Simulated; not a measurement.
# Al12Ru12Se: the cost of one run

Method: DFT LDA, scalar-relativistic, plane waves, PAW.

## Step 1: The system as given

Symmetry: Pmm2, No. 25, orthorhombic system. The conventional cell has a = 5.983 Å, b = 5.983 Å, c = 29.379 Å, α = 90.00°, β = 90.00°, γ = 90.00°. Around Ru (site symmetry m) lie 4 Al at 2.59 Å. Al (site symmetry m) has 8 Ru at 2.59 Å in its first shell of neighbours. Ru (site symmetry m) is surrounded by 8 Al at 2.59 Å. Only part of the 13 independent sites is listed.

Coordinates:

```xyz
25
Lattice="5.9832 0.0000 0.0000 0.0000 5.9832 0.0000 0.0000 0.0000 29.3790" Properties=species:S:1:pos:R:3 pbc="T T T"
Ru    1.4958    1.4958   10.0000
Ru    1.4958    4.4874   10.0000
Ru    4.4874    1.4958   10.0000
Ru    4.4874    4.4874   10.0000
Al    0.0000    0.0000   11.4958
Al    0.0000    2.9916   11.4958
Al    2.9916    0.0000   11.4958
Al    2.9916    2.9916   11.4958
Ru    1.4958    1.4958   12.9916
Ru    1.4958    4.4874   12.9916
Ru    4.4874    1.4958   12.9916
Ru    4.4874    4.4874   12.9916
Al    0.0000    0.0000   14.4874
Al    0.0000    2.9916   14.4874
Al    2.9916    0.0000   14.4874
Al    2.9916    2.9916   14.4874
Ru    1.4958    1.4958   15.9832
Ru    1.4958    4.4874   15.9832
Ru    4.4874    1.4958   15.9832
Ru    4.4874    4.4874   15.9832
Al    0.0000    0.0000   17.4790
Al    0.0000    2.9916   17.4790
Al    2.9916    0.0000   17.4790
Al    2.9916    2.9916   17.4790
Se    0.0000    1.4958   19.3790
```

Slab cut from the bulk at the bulk's listed lattice constants, lower half held.

## Step 2: Relaxing the atoms

The input, input.yaml:

```yaml
crystal:
  lattice:
    - [5.9832, 0.0, 0.0]
    - [0.0, 5.9832, 0.0]
    - [0.0, 0.0, 29.3790001769]
  atoms:
    - { symbol: Ru, position: [0.25, 0.25, 0.3403791804] }
    - { symbol: Ru, position: [0.25, 0.75, 0.3403791804] }
    - { symbol: Ru, position: [0.75, 0.25, 0.3403791804] }
    - { symbol: Ru, position: [0.75, 0.75, 0.3403791804] }
    - { symbol: Al, position: [0.0, 0.0, 0.3912930976] }
    - { symbol: Al, position: [0.0, 0.5, 0.3912930976] }
    - { symbol: Al, position: [0.5, 0.0, 0.3912930976] }
    - { symbol: Al, position: [0.5, 0.5, 0.3912930976] }
    - { symbol: Ru, position: [0.25, 0.25, 0.4422070149] }
    - { symbol: Ru, position: [0.25, 0.75, 0.4422070149] }
    - { symbol: Ru, position: [0.75, 0.25, 0.4422070149] }
    - { symbol: Ru, position: [0.75, 0.75, 0.4422070149] }
    - { symbol: Al, position: [0.0, 0.0, 0.4931209408] }
    - { symbol: Al, position: [0.0, 0.5, 0.4931209408] }
    - { symbol: Al, position: [0.5, 0.0, 0.4931209408] }
    - { symbol: Al, position: [0.5, 0.5, 0.4931209408] }
    - { symbol: Ru, position: [0.25, 0.25, 0.5440348581] }
    - { symbol: Ru, position: [0.25, 0.75, 0.5440348581] }
    - { symbol: Ru, position: [0.75, 0.25, 0.5440348581] }
    - { symbol: Ru, position: [0.75, 0.75, 0.5440348581] }
    - { symbol: Al, position: [0.0, 0.0, 0.5949487754] }
    - { symbol: Al, position: [0.0, 0.5, 0.5949487754] }
    - { symbol: Al, position: [0.5, 0.0, 0.5949487754] }
    - { symbol: Al, position: [0.5, 0.5, 0.5949487754] }
    - { symbol: Se, position: [0.0, 0.25, 0.6596208196], spin: 2.0 }
basis:
  ecutwfc: 420.0
  fft_grid_basis: typed
kpoints:
  mp_grid: { grid: [5, 5, 1] }
hamiltonian:
  xc: lda
  pseudopotentials: { kind: paw }
scf:
  occupations: { method: gaussian, width: 0.1 }
output:
  forces: true
  eigenvalues: true
  populations: true
efield:
  axis: 3
  dipole_correction: true
  ramp_width: 0.04
magnetization:
  spin_polarized: true
relax:
  adjacent_minimum: "off"
  f_tol: 0.04
  max_steps: 40
  constraints: [{ sites: [0, 1, 2, 3, 4, 5, 6, 7, 8, 9, 10, 11] }]
```

Command:

```bash
$ dft run input.yaml --threads 4 --pin off --max-ram 8847MiB --backend cpu --events-out ev --progress --plain --runs-dir out
```

Q: Estimate wall time and peak memory on 4 threads of Arm Neoverse N1, shared host.

About 16 min, with a peak of 4.1 GiB.
